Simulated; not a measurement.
# BeB₂: energy over the lattice constants a and c, part 2 of 2

A grid of calculations on BeB2 (P6/mmm, No. 191; 3 atoms in the cell), to see where the energy is lowest and how it rises around there.

DFT LDA+D3(BJ), scalar-relativistic, plane waves, PAW. Earlier steps stand in the parts before.

## 5. Reference cell

Contents of input.yaml:

```yaml
crystal:
  lattice:
    - [2.8741178661, 0.0, 0.0]
    - [-1.437058933, 2.4890590855, 0.0]
    - [0.0, 0.0, 2.7734531011]
  atoms:
    - { symbol: Be, position: [0.0, 0.0, 0.0] }
    - { symbol: B, position: [0.3333333333, 0.6666666667, 0.5] }
    - { symbol: B, position: [0.6666666667, 0.3333333333, 0.5] }
basis:
  ecutwfc: 520.0
kpoints:
  mp_grid: { grid: [15, 15, 14] }
hamiltonian:
  xc: lda
  pseudopotentials: { kind: paw }
  dispersion: d3bj
scf:
  occupations: { method: gaussian, width: 0.15 }
output:
  forces: true
  stress: true
  eigenvalues: true
```

The run is started by

```
dft run input.yaml --threads 1 --pin off --max-ram 2048MiB --backend cpu --events-out ev --progress --plain --runs-dir out
```

The log of the run, cut to the lines that bear on the results:

```text
Warning: the engine holds no damping parameters fitted to this dispersion correction and functional, so the run takes those fitted to pbe (hamiltonian.dispersion, under Limitations)
Warning: RAYON_NUM_THREADS=1 ignored (pool sized by the plan → 1); use --threads N
[...]
Pseudopotentials: kind: paw
Pseudopotential: Be, paw, valence charge 2, recommended cutoff 420 eV (normal), Be.paw
Pseudopotential: B, paw, valence charge 3, recommended cutoff 420 eV (normal), B.paw
Functional definition: SPW92
[...]
Crystal: 3 atoms, lattice volume = 19.841 Å³
[...]
Fermi energy:    10.243189 eV
[...]
--- Forces (eV/Å), atoms counted from 1 ---
  atom   1  Be    -0.00000000    -0.00000000     0.00000000
  atom   2  B      0.00000000    -0.00000000     0.00000000
  atom   3  B     -0.00000000     0.00000000    -0.00000000
[...]
--- Stress (GPa, compression-positive) ---
        0.112851      -0.000000       0.000000
       -0.000000       0.112851       0.000000
        0.000000       0.000000      -0.245287
  P = ⅓ Tr σ = -0.0065 GPa (-0.065 kbar)
--- Band table (eV; the first three rows and the last of 216) ---
  k-point 0: bands = ["-4.6709", "8.0802", "10.0010", "10.0010", "13.7789", "13.7789", "16.5189", "20.3015"]
[...]
```

Run time: 5.2 s. Hardware: 1 thread of Arm Neoverse N1, shared host; peak memory 0.31 GiB.

## 6. Setting up the map

The energy is mapped over the lattice constants a and c of the conventional cell.

First coordinate, lattice constant a (and b): 7 values from 2.788 to 2.960 Å. Second coordinate, lattice constant c: 7 values from 2.174 to 3.373 Å.

Nothing else is relaxed (symmetry fixes all fractional coordinates). Energies count from the relaxed crystal. Points are written as (first, second).

Of the runs on the grid, 8 are shown in the steps below; the others differ only in the two coordinates.

## 7. Point (2.845 Å, 2.973 Å)

input.yaml, as its differences from that of step 5:

```diff
@@ -2,5 +2,5 @@
   lattice:
-    - [2.8741178661, 0.0, 0.0]
-    - [-1.437058933, 2.4890590855, 0.0]
-    - [0.0, 0.0, 2.7734531011]
+    - [2.8454, 0.0, 0.0]
+    - [-1.4227, 2.4641886839, 0.0]
+    - [0.0, 0.0, 2.9731]
   atoms:
```

The run is started by

```
dft run input.yaml --threads 1 --pin off --max-ram 2048MiB --backend cpu --events-out ev --progress --plain --runs-dir out
```

The log of the run, cut to the lines that bear on the results:

```text
Warning: the engine holds no damping parameters fitted to this dispersion correction and functional, so the run takes those fitted to pbe (hamiltonian.dispersion, under Limitations)
Warning: RAYON_NUM_THREADS=1 ignored (pool sized by the plan → 1); use --threads N
[...]
Pseudopotentials: kind: paw
Pseudopotential: Be, paw, valence charge 2, recommended cutoff 420 eV (normal), Be.paw
Pseudopotential: B, paw, valence charge 3, recommended cutoff 420 eV (normal), B.paw
Functional definition: SPW92
[...]
Crystal: 3 atoms, lattice volume = 20.846 Å³
[...]
Fermi energy:    9.462222 eV
[...]
--- Forces (eV/Å), atoms counted from 1 ---
  atom   1  Be    -0.00000000     0.00000000     0.00000000
  atom   2  B      0.00000000     0.00000000     0.00000000
  atom   3  B     -0.00000000    -0.00000000     0.00000000
[...]
--- Stress (GPa, compression-positive) ---
        5.586515      -0.000000       0.000000
       -0.000000       5.586515       0.000000
        0.000000       0.000000     -19.541401
  P = ⅓ Tr σ = -2.7895 GPa (-27.895 kbar)
--- Band table (eV; the first three rows and the last of 216) ---
  k-point 0: bands = ["-4.9194", "6.2625", "9.8195", "9.8195", "13.8544", "14.1034", "14.1034", "20.6656"]
[...]
```

Run time: 5.3 s. Hardware: 1 thread of Arm Neoverse N1, shared host; peak memory 0.31 GiB.

That is 34 meV/atom from the zero.

## 8. Variant: n_extra_bands 16, preconditioner kerker, ecutwfc left out

input.yaml, as its differences from that of step 7:

```diff
@@ -9,4 +9,2 @@
     - { symbol: B, position: [0.6666666667, 0.3333333333, 0.5] }
-basis:
-  ecutwfc: 520.0
 kpoints:
@@ -19,5 +17,7 @@
   occupations: { method: gaussian, width: 0.15 }
+  n_extra_bands: 16
+  mixing: { preconditioner: kerker }
 output:
   forces: true
+  eigenvalues: true
   stress: true
-  eigenvalues: true
```

The run is started by

```
dft run input.yaml --threads 1 --pin off --max-ram 2048MiB --backend cpu --events-out ev --progress --plain --runs-dir out
```

The log of the run, cut to the lines that bear on the results:

```text
Warning: the engine holds no damping parameters fitted to this dispersion correction and functional, so the run takes those fitted to pbe (hamiltonian.dispersion, under Limitations)
Warning: RAYON_NUM_THREADS=1 ignored (pool sized by the plan → 1); use --threads N
scf.n_extra_bands = 16 over 4 filled bands (N_el = 8.0): the run solves 20 bands
[...]
Pseudopotentials: kind: paw
Pseudopotential: Be, paw, valence charge 2, recommended cutoff 420 eV (normal), Be.paw
Pseudopotential: B, paw, valence charge 3, recommended cutoff 420 eV (normal), B.paw
[...]
  atom   2  B      0.00000000    -0.00000000     0.00000000
  atom   3  B     -0.00000000     0.00000000     0.00000000
[...]
--- Stress (GPa, compression-positive) ---
        5.568806      -0.000000       0.000000
       -0.000000       5.568806       0.000000
        0.000000       0.000000     -19.557721
  P = ⅓ Tr σ = -2.8067 GPa (-28.067 kbar)
--- Band table (eV; the first three rows and the last of 216) ---
  k-point 0: bands = ["-4.9196", "6.2628", "9.8194", "9.8194", "13.8543", "14.1034", "14.1034", "20.6657", "22.3345", "23.6913", "24.7959", "26.1173", "26.1173", "32.2506", "32.2506", "34.7657", "34.7657", "35.3357", "35.3357", "41.6762"]
[...]
```

It took 6.5 s on 1 thread of Arm Neoverse N1, shared host; peak memory 0.33 GiB.

| run | ending | energy change | pressure (GPa) | gap (eV) | force (eV/Å) | cycles | time |
| --- | --- | --- | --- | --- | --- | --- | --- |
| step 7 | converged | 0 | -2.8 | 0.00 | 0.00 | 6 | 5.3 s |
| variant | converged | +1.1 meV/atom | -2.8 | 0.00 | 0.00 | 6 | 6.5 s |

Changing the band count, mixing and cutoff moves the energy by +1.1 meV/atom.

## 9. Grid point (2.960 Å, 2.973 Å)

input.yaml, as its differences from that of step 7:

```diff
@@ -2,4 +2,4 @@
   lattice:
-    - [2.8454, 0.0, 0.0]
-    - [-1.4227, 2.4641886839, 0.0]
+    - [2.9603, 0.0, 0.0]
+    - [-1.48015, 2.5636950028, 0.0]
     - [0.0, 0.0, 2.9731]
```

The run is started by

```
dft run input.yaml --threads 1 --pin off --max-ram 2048MiB --backend cpu --events-out ev --progress --plain --runs-dir out
```

The log of the run, cut to the lines that bear on the results:

```text
Warning: the engine holds no damping parameters fitted to this dispersion correction and functional, so the run takes those fitted to pbe (hamiltonian.dispersion, under Limitations)
Warning: RAYON_NUM_THREADS=1 ignored (pool sized by the plan → 1); use --threads N
[...]
Pseudopotentials: kind: paw
Pseudopotential: Be, paw, valence charge 2, recommended cutoff 420 eV (normal), Be.paw
Pseudopotential: B, paw, valence charge 3, recommended cutoff 420 eV (normal), B.paw
Functional definition: SPW92
[...]
Crystal: 3 atoms, lattice volume = 22.564 Å³
[...]
Fermi energy:    8.668494 eV
[...]
--- Forces (eV/Å), atoms counted from 1 ---
  atom   1  Be     0.00000000    -0.00000000     0.00000000
  atom   2  B      0.00000000     0.00000000     0.00000000
  atom   3  B     -0.00000000     0.00000000     0.00000000
[...]
--- Stress (GPa, compression-positive) ---
      -20.510704       0.000000       0.000000
        0.000000     -20.510704       0.000000
        0.000000       0.000000     -19.975877
  P = ⅓ Tr σ = -20.3324 GPa (-203.324 kbar)
--- Band table (eV; the first three rows and the last of 216) ---
  k-point 0: bands = ["-5.1911", "6.2047", "8.7147", "8.7147", "12.5548", "12.5548", "13.4948", "18.0829"]
[...]
```

Run time: 5.3 s. Hardware: 1 thread of Arm Neoverse N1, shared host; peak memory 0.32 GiB.

On the map this point reads 63 meV/atom.

## 10. The run at (2.903 Å, 3.173 Å)

input.yaml, as its differences from that of step 9:

```diff
@@ -2,5 +2,5 @@
   lattice:
-    - [2.9603, 0.0, 0.0]
-    - [-1.48015, 2.5636950028, 0.0]
-    - [0.0, 0.0, 2.9731]
+    - [2.9029, 0.0, 0.0]
+    - [-1.45145, 2.5139851447, 0.0]
+    - [0.0, 0.0, 3.1728]
   atoms:
```

The run is started by

```
dft run input.yaml --threads 1 --pin off --max-ram 2048MiB --backend cpu --events-out ev --progress --plain --runs-dir out
```

The log of the run, cut to the lines that bear on the results:

```text
[...]
SCF converged after 6 iterations
Free energy (F): -387.903370 eV
[...]
E sigma→0 (E₀):  -387.900508 eV
Entropy (-TS):   -0.005724 eV (-1.908 meV/atom)
Fermi energy:    8.290372 eV
[...]
--- Forces (eV/Å), atoms counted from 1 ---
  atom   1  Be    -0.00000000    -0.00000000     0.00000000
  atom   2  B     -0.00000000     0.00000000     0.00000000
  atom   3  B      0.00000000    -0.00000000     0.00000000
[...]
--- Stress (GPa, compression-positive) ---
       -8.495548       0.000000       0.000000
       -0.000000      -8.495548       0.000000
        0.000000       0.000000     -34.077575
  P = ⅓ Tr σ = -17.0229 GPa (-170.229 kbar)
--- Band table (eV; the first three rows and the last of 216) ---
  k-point 0: bands = ["-5.3295", "4.7915", "8.8277", "8.8277", "11.2891", "13.2351", "13.2351", "19.0611"]
[...]
```

It took 5.4 s on 1 thread of Arm Neoverse N1, shared host; peak memory 0.32 GiB.

Energy on the map's scale: 118 meV/atom.

## 11. Grid point (2.817 Å, 2.574 Å)

input.yaml, as its differences from that of step 10:

```diff
@@ -2,5 +2,5 @@
   lattice:
-    - [2.9029, 0.0, 0.0]
-    - [-1.45145, 2.5139851447, 0.0]
-    - [0.0, 0.0, 3.1728]
+    - [2.8166, 0.0, 0.0]
+    - [-1.4083, 2.4392471523, 0.0]
+    - [0.0, 0.0, 2.5738]
   atoms:
```

The run is started by

```
dft run input.yaml --threads 1 --pin off --max-ram 2048MiB --backend cpu --events-out ev --progress --plain --runs-dir out
```

The log of the run, cut to the lines that bear on the results:

```text
[...]
SCF converged after 6 iterations
Free energy (F): -388.093905 eV
[...]
E sigma→0 (E₀):  -388.091298 eV
Entropy (-TS):   -0.005212 eV (-1.737 meV/atom)
Fermi energy:    11.980929 eV
[...]
--- Forces (eV/Å), atoms counted from 1 ---
  atom   1  Be    -0.00000000     0.00000000     0.00000000
  atom   2  B     -0.00000000     0.00000000     0.00000000
  atom   3  B      0.00000000    -0.00000000     0.00000000
[...]
--- Stress (GPa, compression-positive) ---
       23.201195      -0.000000       0.000000
       -0.000000      23.201195       0.000000
        0.000000       0.000000      28.744586
  P = ⅓ Tr σ = 25.0490 GPa (250.490 kbar)
--- Band table (eV; the first three rows and the last of 216) ---
  k-point 0: bands = ["-4.1204", "10.4557", "11.1158", "11.1158", "14.6984", "14.6984", "19.8090", "22.0229"]
[...]
```

It took 4.4 s on 1 thread of Arm Neoverse N1, shared host; peak memory 0.31 GiB.

That is 55 meV/atom from the zero.

## 12. Grid point (2.903 Å, 2.773 Å)

input.yaml, as its differences from that of step 11:

```diff
@@ -2,5 +2,5 @@
   lattice:
-    - [2.8166, 0.0, 0.0]
-    - [-1.4083, 2.4392471523, 0.0]
-    - [0.0, 0.0, 2.5738]
+    - [2.9029, 0.0, 0.0]
+    - [-1.45145, 2.5139851447, 0.0]
+    - [0.0, 0.0, 2.7734531011]
   atoms:
```

The run is started by

```
dft run input.yaml --threads 1 --pin off --max-ram 2048MiB --backend cpu --events-out ev --progress --plain --runs-dir out
```

The log of the run, cut to the lines that bear on the results:

```text
Warning: the engine holds no damping parameters fitted to this dispersion correction and functional, so the run takes those fitted to pbe (hamiltonian.dispersion, under Limitations)
Warning: RAYON_NUM_THREADS=1 ignored (pool sized by the plan → 1); use --threads N
[...]
Pseudopotentials: kind: paw
Pseudopotential: Be, paw, valence charge 2, recommended cutoff 420 eV (normal), Be.paw
Pseudopotential: B, paw, valence charge 3, recommended cutoff 420 eV (normal), B.paw
Functional definition: SPW92
[...]
Crystal: 3 atoms, lattice volume = 20.240 Å³
[...]
Fermi energy:    10.062330 eV
[...]
--- Forces (eV/Å), atoms counted from 1 ---
  atom   1  Be    -0.00000000    -0.00000000     0.00000000
  atom   2  B      0.00000000    -0.00000000     0.00000000
  atom   3  B     -0.00000000     0.00000000     0.00000000
[...]
--- Stress (GPa, compression-positive) ---
       -7.362035      -0.000000       0.000000
       -0.000000      -7.362035       0.000000
        0.000000       0.000000      -1.154293
  P = ⅓ Tr σ = -5.2928 GPa (-52.928 kbar)
--- Band table (eV; the first three rows and the last of 216) ---
  k-point 0: bands = ["-4.7482", "8.0668", "9.7111", "9.7111", "13.3849", "13.3849", "16.4286", "19.6404"]
[...]
```

It took 5.1 s on 1 thread of Arm Neoverse N1, shared host; peak memory 0.31 GiB.

That is 3.1 meV/atom from the zero.

## 13. Grid point (2.960 Å, 2.773 Å)

input.yaml, as its differences from that of step 12:

```diff
@@ -2,4 +2,4 @@
   lattice:
-    - [2.9029, 0.0, 0.0]
-    - [-1.45145, 2.5139851447, 0.0]
+    - [2.9603, 0.0, 0.0]
+    - [-1.48015, 2.5636950028, 0.0]
     - [0.0, 0.0, 2.7734531011]
```

The run is started by

```
dft run input.yaml --threads 1 --pin off --max-ram 2048MiB --backend cpu --events-out ev --progress --plain --runs-dir out
```

The log of the run, cut to the lines that bear on the results:

```text
[...]
SCF converged after 6 iterations
Free energy (F): -388.177747 eV
[...]
E sigma→0 (E₀):  -388.175485 eV
Entropy (-TS):   -0.004525 eV (-1.508 meV/atom)
Fermi energy:    9.709757 eV
[...]
--- Forces (eV/Å), atoms counted from 1 ---
  atom   1  Be     0.00000000     0.00000000     0.00000000
  atom   2  B     -0.00000000     0.00000000     0.00000000
  atom   3  B      0.00000000    -0.00000000    -0.00000000
[...]
--- Stress (GPa, compression-positive) ---
      -20.738892      -0.000000       0.000000
       -0.000000     -20.738892       0.000000
        0.000000       0.000000      -2.318028
  P = ⅓ Tr σ = -14.5986 GPa (-145.986 kbar)
--- Band table (eV; the first three rows and the last of 216) ---
  k-point 0: bands = ["-4.8941", "8.0393", "9.1552", "9.1552", "12.6340", "12.6340", "16.2573", "18.3719"]
[...]
```

Wall time 5.2 s (1 thread of Arm Neoverse N1, shared host); peak memory 0.32 GiB.

That is 27 meV/atom from the zero.

## 14. Point (2.817 Å, 2.374 Å)

input.yaml, as its differences from that of step 13:

```diff
@@ -2,5 +2,5 @@
   lattice:
-    - [2.9603, 0.0, 0.0]
-    - [-1.48015, 2.5636950028, 0.0]
-    - [0.0, 0.0, 2.7734531011]
+    - [2.8166, 0.0, 0.0]
+    - [-1.4083, 2.4392471523, 0.0]
+    - [0.0, 0.0, 2.3741]
   atoms:
```

The run is started by

```
dft run input.yaml --threads 1 --pin off --max-ram 2048MiB --backend cpu --events-out ev --progress --plain --runs-dir out
```

The log of the run, cut to the lines that bear on the results:

```text
[...]
SCF converged after 6 iterations
Free energy (F): -387.701886 eV
[...]
E sigma→0 (E₀):  -387.700553 eV
Entropy (-TS):   -0.002666 eV (-0.889 meV/atom)
Fermi energy:    13.833412 eV
[...]
--- Forces (eV/Å), atoms counted from 1 ---
  atom   1  Be    -0.00000000    -0.00000000     0.00000000
  atom   2  B     -0.00000000     0.00000000     0.00000000
  atom   3  B      0.00000000    -0.00000000     0.00000000
[...]
--- Stress (GPa, compression-positive) ---
       32.453961      -0.000000       0.000000
       -0.000000      32.453961       0.000000
        0.000000       0.000000      65.588181
  P = ⅓ Tr σ = 43.4987 GPa (434.987 kbar)
--- Band table (eV; the first three rows and the last of 216) ---
  k-point 0: bands = ["-3.6733", "11.6414", "11.6414", "13.5072", "14.8160", "14.8160", "22.4013", "22.8652"]
[...]
```

Run time: 4.4 s. Hardware: 1 thread of Arm Neoverse N1, shared host; peak memory 0.3 GiB.

Energy on the map's scale: 186 meV/atom.

## 15. The run at (2.817 Å, 3.173 Å)

input.yaml, as its differences from that of step 14:

```diff
@@ -4,3 +4,3 @@
     - [-1.4083, 2.4392471523, 0.0]
-    - [0.0, 0.0, 2.3741]
+    - [0.0, 0.0, 3.1728]
   atoms:
```

The run is started by

```
dft run input.yaml --threads 1 --pin off --max-ram 2048MiB --backend cpu --events-out ev --progress --plain --runs-dir out
```

The log of the run, cut to the lines that bear on the results:

```text
[...]
SCF converged after 6 iterations
Free energy (F): -387.889201 eV
[...]
E sigma→0 (E₀):  -387.886662 eV
Entropy (-TS):   -0.005078 eV (-1.693 meV/atom)
Fermi energy:    8.941344 eV
[...]
--- Forces (eV/Å), atoms counted from 1 ---
  atom   1  Be     0.00000000     0.00000000     0.00000000
  atom   2  B      0.00000000    -0.00000000     0.00000000
  atom   3  B      0.00000000     0.00000000     0.00000000
[...]
--- Stress (GPa, compression-positive) ---
       12.934161       0.000000       0.000000
       -0.000000      12.934161       0.000000
        0.000000       0.000000     -37.208288
  P = ⅓ Tr σ = -3.7800 GPa (-37.800 kbar)
--- Band table (eV; the first three rows and the last of 216) ---
  k-point 0: bands = ["-5.1260", "4.8450", "9.6850", "9.6850", "11.5561", "14.4544", "14.4544", "21.0654"]
[...]
```

Run time: 6.9 s. Hardware: 1 thread of Arm Neoverse N1, shared host; peak memory 0.32 GiB.

That is 123 meV/atom from the zero.

## 16. All points together

49 points were computed. Energies in meV/atom, from the relaxed crystal:

```
lattice constant c (Å) ↓, lattice constant a (and b) (Å) →  2.788  2.817  2.845  2.874  2.903  2.932  2.960
                                                     3.373    267    250    241    238    241    251    266
                                                     3.173    139    123    115    113    118    130    146
                                                     2.973     57     42     34     32     37     47     63
                                                     2.773     32     14      3      0      3     12     27
                                                     2.574     76     55     41     34     34     40     53
                                                     2.374    212    186    167    156    152    154    162
                                                     2.174    470    434    405    383    367    356    351
```

The pressure (GPa) at each point:

```csv
"lattice constant c (Å) ↓, lattice constant a (and b) (Å) →",2.788,2.817,2.845,2.874,2.903,2.932,2.960
3.373,−3,−8,−12,−16,−20,−23,−26
3.173,1,−4,−9,−13,−17,−21,−24
2.973,9,3,−3,−8,−12,−17,−20
2.773,19,12,6,0,−5,−10,−15
2.574,33,25,18,11,5,−1,−6
2.374,53,43,35,27,19,13,6
2.174,81,70,60,50,42,34,27
```

## 17. Outcome

The summary covers parts 1 to 2. Changes of volume or cell count from the first structure of part 1.

```
                                                                                   quantity                                                                         value
                                                                               relaxed cell    a = 2.874 Å, b = 2.874 Å, c = 2.773 Å, α = 90.00°, β = 90.00°, γ = 120.00°
                                                                       space group (0.01 Å)                                                              P6/mmm (No. 191)
                                                                                     volume                                                                  6.61 Å³/atom
                                                                               lowest point                                                (2.874 Å, 2.773 Å), 0 meV/atom
                                                                     highest computed point                             (2.788 Å, 2.174 Å), 470 meV/atom above the lowest
                                                                             pressure (GPa)  −26 at (2.960 Å, 3.373 Å) to 81 at (2.788 Å, 2.174 Å); 0 at the lowest point
                                                                        time for all points                                              4.3 min on 1 thread, shared host
step 8, run with n_extra_bands 16, preconditioner kerker, ecutwfc left out (against step 7)                                                                 +1.1 meV/atom
```

**Reading.** The cell shrank by 7.2 % in volume on relaxing. The lowest computed point is at (2.874 Å, 2.773 Å), which is the relaxed crystal itself. The grid shows no other well, apart from its symmetry copies. The highest computed point, (2.788 Å, 2.174 Å), lies 470 meV/atom above the lowest. Round the minimum the valley is somewhat tilted: raising lattice constant a (and b) shifts the best value of lattice constant c downwards (coupling k₁₂/√(k₁₁k₂₂) about 0.1).
